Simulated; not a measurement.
# CuH2CN2Cl: energies, forces and stress near the listed structure, part 2 of 2

How do energy, forces, pressure and gap of CuH2CN2Cl change under distortions that keep the symmetry? Each case is one self-consistent run.

DFT PBE+D3(BJ), scalar-relativistic, plane waves, PAW.

### Step 3. A distortion that keeps the symmetry

What differs from the listed cell: strain xx, yy, zz, yz, xz, xy = +4.7, +3.8, +2.7, +0.0, +0.0, +0.0 %; atoms moved by 0.10 Å root mean square, at most 0.15 Å.

The input, input.yaml:

```yaml
crystal:
  lattice:
    - [11.0322947241, 0.0, 0.0]
    - [0.0, 4.244271972, 0.0]
    - [0.0, 0.0, 13.790341307]
  atoms:
    - { symbol: Cu, position: [0.9935605222, 0.25, 0.5916567878] }
    - { symbol: Cu, position: [0.4935605222, 0.25, 0.9083432122] }
    - { symbol: Cu, position: [0.0064394778, 0.75, 0.4083432122] }
    - { symbol: Cu, position: [0.5064394778, 0.75, 0.0916567878] }
    - { symbol: H, position: [0.6448125148, 0.25, 0.2711858466] }
    - { symbol: H, position: [0.1448125148, 0.25, 0.2288141534] }
    - { symbol: H, position: [0.3551874852, 0.75, 0.7288141534] }
    - { symbol: H, position: [0.8551874852, 0.75, 0.7711858466] }
    - { symbol: H, position: [0.693683323, 0.25, 0.3808273797] }
    - { symbol: H, position: [0.193683323, 0.25, 0.1191726203] }
    - { symbol: H, position: [0.306316677, 0.75, 0.6191726203] }
    - { symbol: H, position: [0.806316677, 0.75, 0.8808273797] }
    - { symbol: C, position: [0.3906313579, 0.25, 0.3787647683] }
    - { symbol: C, position: [0.8906313579, 0.25, 0.1212352317] }
    - { symbol: C, position: [0.6093686421, 0.75, 0.6212352317] }
    - { symbol: C, position: [0.1093686421, 0.75, 0.8787647683] }
    - { symbol: "N", position: [0.503319923, 0.25, 0.3633929006] }
    - { symbol: "N", position: [0.003319923, 0.25, 0.1366070994] }
    - { symbol: "N", position: [0.496680077, 0.75, 0.6366070994] }
    - { symbol: "N", position: [0.996680077, 0.75, 0.8633929006] }
    - { symbol: "N", position: [0.6155264959, 0.25, 0.3310818278] }
    - { symbol: "N", position: [0.1155264959, 0.25, 0.1689181722] }
    - { symbol: "N", position: [0.3844735041, 0.75, 0.6689181722] }
    - { symbol: "N", position: [0.8844735041, 0.75, 0.8310818278] }
    - { symbol: Cl, position: [0.0694296575, 0.25, 0.4092064627] }
    - { symbol: Cl, position: [0.5694296575, 0.25, 0.0907935373] }
    - { symbol: Cl, position: [0.9305703425, 0.75, 0.5907935373] }
    - { symbol: Cl, position: [0.4305703425, 0.75, 0.9092064627] }
basis:
  ecutwfc: 420
kpoints:
  mp_grid: { grid: [4, 8, 2] }
hamiltonian:
  xc: pbe
  dispersion: d3bj
scf:
  occupations: { method: gaussian, width: 0.02 }
output:
  forces: true
  stress: true
  eigenvalues: true
  write_density: true
  write_potential: true
  elf: true
  volumetric_format: npy
```

Run with:

```console
$ dft run input.yaml --threads 4 --pin off --max-ram 7168MiB --backend cpu --events-out ev --progress --plain --runs-dir out
```

What it wrote:

```text
Warning: RAYON_NUM_THREADS=4 ignored (pool sized by the plan → 4); use --threads N
Engine: dft, aarch64-unknown-linux-gnu
Pseudopotentials: kind: paw
Pseudopotential: Cu, paw, valence charge 19, recommended cutoff 420 eV (normal), Cu.paw
Pseudopotential: H, paw, valence charge 1, recommended cutoff 420 eV (normal), H.paw
Pseudopotential: C, paw, valence charge 4, recommended cutoff 420 eV (normal), C.paw
Pseudopotential: N, paw, valence charge 5, recommended cutoff 420 eV (normal), N.paw
Pseudopotential: Cl, paw, valence charge 7, recommended cutoff 420 eV (normal), Cl.paw
Functional definition: PBE
  parameter kappa = 0.804
  parameter beta = 0.06672455060314922
  exchange = pbe_x(kappa = kappa, mu = beta*pi^2/3)
  correlation = pbe_c(beta = beta)
Crystal: 28 atoms, lattice volume = 645.720 Å³
Basis set: ecut = 420 eV, 12573 PW (Γ), exchange–correlation on 150×60×192 points (8 copies of the dense FFT grid, shifted against one another)
Bands: 112, of which v1, the nominal top of the filled ones, is band 84 counted from 1 (83 counted from 0)
Symmetry: 8 space group operations
Space group: Pnma (ITA 62), of the structure as read, at distance tolerance 8.6e-5 Å
k-points: 30 of 64
Non-local potential: Cu, projectors of the file, l = 0: 3, l = 1: 2, l = 2: 3, l = 3: 1
Non-local potential: H, projectors of the file, l = 0: 2, l = 1: 1
Non-local potential: C, projectors of the file, l = 0: 2, l = 1: 2, l = 2: 1
Non-local potential: N, projectors of the file, l = 0: 2, l = 1: 2, l = 2: 1
Non-local potential: Cl, projectors of the file, l = 0: 2, l = 1: 2, l = 2: 2
PAW form: soft (Blöchl's): semilocal exchange-correlation on the pseudo side does not see the compensation charge
PAW one-centre angular grid: Cu, 590 points (default); XC on 64 Gauss nodes
PAW one-centre angular grid: H, 110 points (default); XC on 64 Gauss nodes
PAW one-centre angular grid: C, 110 points (default); XC on 64 Gauss nodes
PAW one-centre angular grid: N, 110 points (default); XC on 64 Gauss nodes
PAW one-centre angular grid: Cl, 110 points (default); XC on 64 Gauss nodes
Initial density: superposition of atomic densities (neutral atoms: chi_scale 0, normalization atom), corrected by the library's trained network
Initial wavefunctions: pseudopotential atomic-orbital guess
Functional: x = pbe(κ = 0.804, μ = 0.2195149727645171), c = pbe(β = 0.06672455060314922)
SCF iter   1: F=—  HF=-35010.069504 eV  |F-HF|=—  |Δ(HF+E_count)|=         —  Δρ=7.59e-3  dr2=4.12e-1  ethr=1.77e-3  ⟨swp⟩=6.5  Hψ=14761  notcnv=0  defer=187
preconditioner: auto → Resta (q_TF=auto, 2.180 Å⁻¹)  ε∞=3.4  [insulator: Δε(μ)=1.849 eV  Ē_g=10.918 eV  σ=0.020 eV  W_gap=1.00  n_scr=116 (ndim 8)  ℏωp=17.0 eV  f_vac=0.396  D(μ)=0.00/eV (n_scr^D=0)  ε∞_Penn≈3.4]
SCF iter   2: F=—  HF=-35010.009121 eV  |F-HF|=—  |Δ(HF+E_count)|=   6.04e-2  Δρ=4.49e-3  dr2=1.30e-1  ethr=2.46e-4  ⟨swp⟩=2.0  Hψ=5974  notcnv=0  defer=656
SCF iter   3: F=—  HF=-35009.992250 eV  |F-HF|=—  |Δ(HF+E_count)|=   1.69e-2  Δρ=2.71e-3  dr2=5.48e-2  ethr=7.76e-5  ⟨swp⟩=2.0  Hψ=4808  notcnv=0  defer=656
SCF iter   4: F=—  HF=-35009.988478 eV  |F-HF|=—  |Δ(HF+E_count)|=   3.77e-3  Δρ=2.13e-3  dr2=2.76e-2  ethr=3.26e-5  ⟨swp⟩=2.9  Hψ=5279  notcnv=0  defer=656
SCF iter   5: F=—  HF=-35009.983211 eV  |F-HF|=—  |Δ(HF+E_count)|=   5.27e-3  Δρ=4.49e-4  dr2=3.74e-3  ethr=1.64e-5  ⟨swp⟩=2.0  Hψ=4770  notcnv=0  defer=660
SCF iter   6: F=—  HF=-35009.983363 eV  |F-HF|=—  |Δ(HF+E_count)|=   1.52e-4  Δρ=2.70e-4  dr2=7.46e-4  ethr=2.23e-6  ⟨swp⟩=2.0  Hψ=3948  notcnv=0  defer=660
SCF iter   7: F=—  HF=-35009.983479 eV  |F-HF|=—  |Δ(HF+E_count)|=   1.16e-4  Δρ=9.37e-5  dr2=7.22e-5  ethr=4.44e-7  ⟨swp⟩=2.0  Hψ=4466  notcnv=0  defer=660
SCF iter   8: F=—  HF=-35009.983284 eV  |F-HF|=—  |Δ(HF+E_count)|=   1.95e-4  Δρ=3.38e-5  dr2=7.15e-6  ethr=4.30e-8  ⟨swp⟩=2.0  Hψ=4676  notcnv=0  defer=660
SCF iter   9: F=—  HF=-35009.983287 eV  |F-HF|=—  |Δ(HF+E_count)|=   2.63e-6  Δρ=8.07e-6  dr2=4.88e-7  ethr=4.26e-9  ⟨swp⟩=2.0  Hψ=4728  notcnv=0  defer=660
SCF iter  10: F=-35009.983287 eV  HF=-35009.983287 eV  |F-HF|=2.77e-9  |Δ(HF+E_count)|=   2.89e-7  Δρ=4.41e-6  dr2=9.68e-8  ethr=5.95e-11  ⟨swp⟩=18.9  Hψ=29825  notcnv=0
SCF 1 converged in 10 iterations: F = -35009.983287 eV  dr2 = 9.68e-8
SCF converged after 10 iterations
Free energy (F): -35009.983287 eV
Harris-Foulkes:  -35009.983287 eV  (|F-HF|=2.77e-9)
Internal energy: -35009.983287 eV  (E = F + TS)
E sigma→0 (E₀):  -35009.983287 eV
Fermi energy:    0.549556 eV
--- Per-component energies (eV) ---
  E_band       = -3374.299070
  E_kinetic    = 3321.226883
  E_local      = -38869.850979  (includes V_loc(G=0)·N_el)
  E_nonlocal   = 2239.432080
  E_hartree    = 16932.839670
  E_xc         = -1490.062505
  E_vxc        = -1835.175673  (∫ρ·V_xc dr)
  E_paw        = -10771.896940  (= ΣΔE_a)
  E_vpaw       = -2095.553407  (= ΣTr[D̂ρ^β])
  E_aug_tail   = -0.008628  (compensation charges beyond the density's cutoff)
  E_ewald      = -6369.716146
  E_disp       = -1.946721  (pairwise vdW)
  E_smearing   = -0.000000  (= −TS)
  E_closure    = -0.000000  (closes the sum)
  Σ components = -35009.983287   (vs F -35009.983287, Δ=0.00e0)
--- Forces (eV/Å), atoms counted from 1 ---
  atom   1  Cu    -0.31263998     0.00000000    -0.19523323
  atom   2  Cu    -0.31263998     0.00000000     0.19523323
  atom   3  Cu     0.31263998     0.00000000     0.19523323
  atom   4  Cu     0.31263998     0.00000000    -0.19523323
  atom   5  H      1.54645196     0.00000000    -8.47766338
  atom   6  H      1.54645196     0.00000000     8.47766338
  atom   7  H     -1.54645196     0.00000000     8.47766338
  atom   8  H     -1.54645196     0.00000000    -8.47766338
  atom   9  H     -2.72999357     0.00000000    -0.96271155
  atom  10  H     -2.72999357     0.00000000     0.96271155
  atom  11  H      2.72999357     0.00000000     0.96271155
  atom  12  H      2.72999357     0.00000000    -0.96271155
  atom  13  C      5.64964281     0.00000000    -0.89817292
  atom  14  C      5.64964281     0.00000000     0.89817292
  atom  15  C     -5.64964281     0.00000000     0.89817292
  atom  16  C     -5.64964281     0.00000000    -0.89817292
  atom  17  N     -4.98379146    -0.00000000     0.09821652
  atom  18  N     -4.98379146    -0.00000000    -0.09821652
  atom  19  N      4.98379146     0.00000000    -0.09821652
  atom  20  N      4.98379146     0.00000000     0.09821652
  atom  21  N      0.57590605    -0.00000000    10.26253045
  atom  22  N      0.57590605    -0.00000000   -10.26253045
  atom  23  N     -0.57590605     0.00000000   -10.26253045
  atom  24  N     -0.57590605     0.00000000    10.26253045
  atom  25  Cl    -0.30652954    -0.00000000    -0.13851005
  atom  26  Cl    -0.30652954    -0.00000000     0.13851005
  atom  27  Cl     0.30652954    -0.00000000     0.13851005
  atom  28  Cl     0.30652954    -0.00000000    -0.13851005
  max |Σ_I F_I| component: 1.72e-15 eV/Å
--- Stress (GPa, compression-positive) ---
      -10.016970       0.000000       0.000000
        0.000000      -1.950035       0.000000
        0.000000       0.000000       5.207367
  P = ⅓ Tr σ = -2.2532 GPa (-22.532 kbar)
--- Band table (eV; the first three rows and the last of 30) ---
  k-point 0: bands = ["-111.1411", "-111.1411", "-111.1410", "-111.1410", "-68.6396", "-68.6396", "-68.6388", "-68.6388", "-68.5970", "-68.5970", "-68.5969", "-68.5969", "-68.4645", "-68.4645", "-68.4635", "-68.4635", "-20.7679", "-20.7667", "-20.7640", "-20.7628", "-16.1307", "-16.1242", "-16.0446", "-16.0319", "-16.0025", "-16.0006", "-15.8121", "-15.8074", "-11.7062", "-11.7053", "-11.6868", "-11.6860", "-8.5479", "-8.5464", "-8.5197", "-8.5152", "-5.2755", "-5.2589", "-5.2190", "-5.2123", "-5.1981", "-5.1854", "-4.8838", "-4.8810", "-4.8558", "-4.8388", "-4.3769", "-4.3728", "-4.0174", "-3.9912", "-3.8788", "-3.8457", "-3.4301", "-3.4205", "-3.3143", "-3.3110", "-2.6261", "-2.6102", "-2.6058", "-2.5837", "-1.7670", "-1.7668", "-1.3672", "-1.3668", "-1.3633", "-1.3632", "-1.3570", "-1.3505", "-1.2795", "-1.2780", "-1.2111", "-1.2079", "-1.0689", "-1.0557", "-1.0282", "-1.0277", "-0.7937", "-0.7933", "-0.7091", "-0.7089", "-0.6841", "-0.6838", "-0.5021", "-0.5013", "1.5258", "1.6785", "2.0984", "2.1732", "3.1253", "3.1381", "3.2586", "3.2829", "3.7385", "3.7735", "4.1886", "4.5216", "4.8989", "4.9345", "4.9378", "5.0192", "5.0240", "5.2923", "5.4334", "5.7042", "5.8304", "6.2178", "6.3905", "6.6905", "6.7716", "6.8248", "7.0270", "7.0634"]
  k-point 1: bands = ["-111.1411", "-111.1411", "-111.1410", "-111.1410", "-68.6396", "-68.6396", "-68.6388", "-68.6388", "-68.5970", "-68.5970", "-68.5969", "-68.5969", "-68.4645", "-68.4645", "-68.4635", "-68.4635", "-20.7674", "-20.7674", "-20.7633", "-20.7633", "-16.1264", "-16.1264", "-16.0430", "-16.0430", "-15.9976", "-15.9976", "-15.8100", "-15.8100", "-11.7058", "-11.7058", "-11.6864", "-11.6864", "-8.5446", "-8.5446", "-8.5202", "-8.5202", "-5.2591", "-5.2591", "-5.2357", "-5.2357", "-5.1795", "-5.1795", "-4.8828", "-4.8828", "-4.8461", "-4.8461", "-4.3745", "-4.3745", "-4.0049", "-4.0049", "-3.8681", "-3.8681", "-3.4158", "-3.4158", "-3.3176", "-3.3176", "-2.6222", "-2.6222", "-2.5903", "-2.5903", "-1.7669", "-1.7669", "-1.3670", "-1.3670", "-1.3636", "-1.3636", "-1.3536", "-1.3536", "-1.2787", "-1.2787", "-1.2096", "-1.2096", "-1.0621", "-1.0621", "-1.0280", "-1.0280", "-0.7935", "-0.7935", "-0.7091", "-0.7091", "-0.6839", "-0.6839", "-0.5018", "-0.5018", "1.5913", "1.5913", "2.1430", "2.1430", "3.1184", "3.1184", "3.3386", "3.3386", "3.7280", "3.7280", "4.2326", "4.2326", "4.9360", "4.9360", "5.0216", "5.0216", "5.0943", "5.0943", "5.7092", "5.7092", "6.1283", "6.1283", "6.5596", "6.5596", "6.6147", "6.6147", "6.8319", "6.8319"]
  k-point 2: bands = ["-111.1411", "-111.1411", "-111.1410", "-111.1410", "-68.6396", "-68.6396", "-68.6389", "-68.6389", "-68.5970", "-68.5970", "-68.5969", "-68.5969", "-68.4645", "-68.4645", "-68.4635", "-68.4635", "-20.7662", "-20.7650", "-20.7626", "-20.7614", "-16.1085", "-16.1004", "-16.0422", "-16.0298", "-15.9920", "-15.9917", "-15.8010", "-15.7966", "-11.7047", "-11.7039", "-11.6853", "-11.6847", "-8.5436", "-8.5422", "-8.5176", "-8.5135", "-5.4423", "-5.4339", "-5.2957", "-5.2875", "-5.2605", "-5.2572", "-5.2237", "-5.2161", "-4.6334", "-4.6218", "-4.2752", "-4.2683", "-3.9578", "-3.9253", "-3.9224", "-3.8949", "-3.4133", "-3.4101", "-3.3135", "-3.3107", "-2.6004", "-2.5875", "-2.5836", "-2.5657", "-1.7071", "-1.7059", "-1.4479", "-1.4459", "-1.3471", "-1.3466", "-1.3445", "-1.3383", "-1.2839", "-1.2828", "-1.2365", "-1.2355", "-1.1494", "-1.1468", "-1.1140", "-1.1084", "-0.8487", "-0.8406", "-0.7617", "-0.7572", "-0.7315", "-0.7277", "-0.4295", "-0.4268", "1.8360", "1.9903", "2.3852", "2.4845", "3.2327", "3.2709", "3.2877", "3.3971", "3.7849", "3.8713", "4.3851", "4.5581", "4.7331", "4.7400", "4.8199", "4.8932", "5.1638", "5.3116", "5.4909", "5.5092", "5.8946", "6.2833", "6.4326", "6.4461", "6.5784", "6.8037", "6.8713", "7.0565"]
  k-point 29: bands = ["-111.1411", "-111.1411", "-111.1411", "-111.1411", "-68.6393", "-68.6393", "-68.6393", "-68.6393", "-68.5969", "-68.5969", "-68.5969", "-68.5969", "-68.4640", "-68.4640", "-68.4640", "-68.4640", "-20.7548", "-20.7548", "-20.7548", "-20.7548", "-16.0279", "-16.0279", "-16.0279", "-16.0279", "-15.7994", "-15.7994", "-15.7994", "-15.7994", "-11.6862", "-11.6862", "-11.6862", "-11.6862", "-8.5107", "-8.5107", "-8.5107", "-8.5107", "-6.2422", "-6.2422", "-6.2422", "-6.2422", "-5.4632", "-5.4632", "-5.4632", "-5.4632", "-4.3136", "-4.3136", "-4.3136", "-4.3136", "-3.8558", "-3.8558", "-3.8558", "-3.8558", "-3.3123", "-3.3123", "-3.3123", "-3.3123", "-2.4918", "-2.4918", "-2.4918", "-2.4918", "-1.4608", "-1.4608", "-1.4608", "-1.4608", "-1.3858", "-1.3858", "-1.3858", "-1.3858", "-1.3272", "-1.3272", "-1.3272", "-1.3272", "-1.0916", "-1.0916", "-1.0916", "-1.0916", "-1.0015", "-1.0015", "-1.0015", "-1.0015", "-0.7096", "-0.7096", "-0.7096", "-0.7096", "3.0004", "3.0004", "3.0004", "3.0004", "3.5066", "3.5066", "3.5066", "3.5066", "4.1593", "4.1593", "4.1593", "4.1593", "4.7407", "4.7407", "4.7407", "4.7407", "5.3451", "5.3451", "5.3451", "5.3451", "6.7168", "6.7168", "6.7168", "6.7168", "7.0896", "7.0896", "7.0896", "7.0896"]
```

Wall time 2 min (4 threads of Arm Neoverse N1, shared host); peak memory 2.6 GiB.

Density in a lattice plane of the grid's cell (edges 11.03 and 13.79 Å, at 0.250 of the third edge), which holds Cu and H and C and N and Cl.

Ten even steps from ' ' (-0.01 e/Å³) to '@' (52.09 e/Å³):
```
                    ..                  
                  ..@@                  
                                        
                                        
                                        
                                        
                                        
@@                                    ..
                                        
                                        
                                        
                                        
                                        
                                        
                                        
                                        
                                        
                                        
                                        
                                        
```
Columns run along the first of these edges and rows up along the second, over one cell in 20 and 20 even steps from the bottom left corner. Atoms in the plane (fractional): Cu at (0.99, 0.59), Cu at (0.49, 0.91), H at (0.64, 0.27), H at (0.14, 0.23), H at (0.69, 0.38), H at (0.19, 0.12), C at (0.39, 0.38), C at (0.89, 0.12), N at (0.50, 0.36), N at (0.00, 0.14), N at (0.62, 0.33), N at (0.12, 0.17), Cl at (0.07, 0.41), Cl at (0.57, 0.09).

ELF in the same plane.

Ten even steps from ' ' (0.00) to '@' (0.99):
```
                ..::--..                
                ..--%%::..              
                ....::....              
                  ......                
                                        
....                                  ..
::....                              ....
%%::..                              ..--
::..                                ..::
..--++==..  ..--::                      
%%%%%%%%--  %%@@**==**--  ..**..      --
%%==##%%--  @@@@--####**::%%@@@@    ..**
##%%%%##....@@%%==%%::%%--##@@##      ==
..::..      ****==****==**%%--          
    ##@@++              ##@@++          
**==**%%--          ..::..      ****==**
::%%--##@@##      ==##%%%%##....@@%%==%%
%%**::%%@@@@    ..**%%==##%%--  @@@@::##
**--  ..++::      --%%%%%%%%--  ##@@**==
                    ..--++==..  ..--::  
```
Columns run along the first of these edges and rows up along the second, over one cell in 20 and 20 even steps from the bottom left corner. Atoms in the plane (fractional): Cu at (0.99, 0.59), Cu at (0.49, 0.91), H at (0.64, 0.27), H at (0.14, 0.23), H at (0.69, 0.38), H at (0.19, 0.12), C at (0.39, 0.38), C at (0.89, 0.12), N at (0.50, 0.36), N at (0.00, 0.14), N at (0.62, 0.33), N at (0.12, 0.17), Cl at (0.07, 0.41), Cl at (0.57, 0.09).

Both are smooth fields of the valence electrons: close to the nuclei they are not physical.

Maxima of ELF outside the ion cores: 1.00 at H; 0.99 beside C, off the lines to its neighbours, 0.8 Å from C; 0.91 beside Cl, off the lines to its neighbours, 0.9 Å from Cl.

### Step 4. Summary of results

This closing draws on all 2 parts.

```
step                                  case  energy (meV/atom)  pressure (GPa)  largest force (eV/Å)  gap on the mesh (eV)
                               listed cell                  0            -0.3                  0.39                  2.24
   3  a distortion that keeps the symmetry             +166.9            -2.3                 10.28                  1.95
```

Energies are counted from the listed cell, with the smearing taken to zero. 

**Reading.** At the listed geometry the pressure is -0.3 GPa and the largest force 0.39 eV/Å: not this functional's equilibrium. No comparable point lies below the listed cell.

These are semilocal Kohn-Sham gaps, which aren't the measured quantity. Such gaps usually fall short of the measured ones.
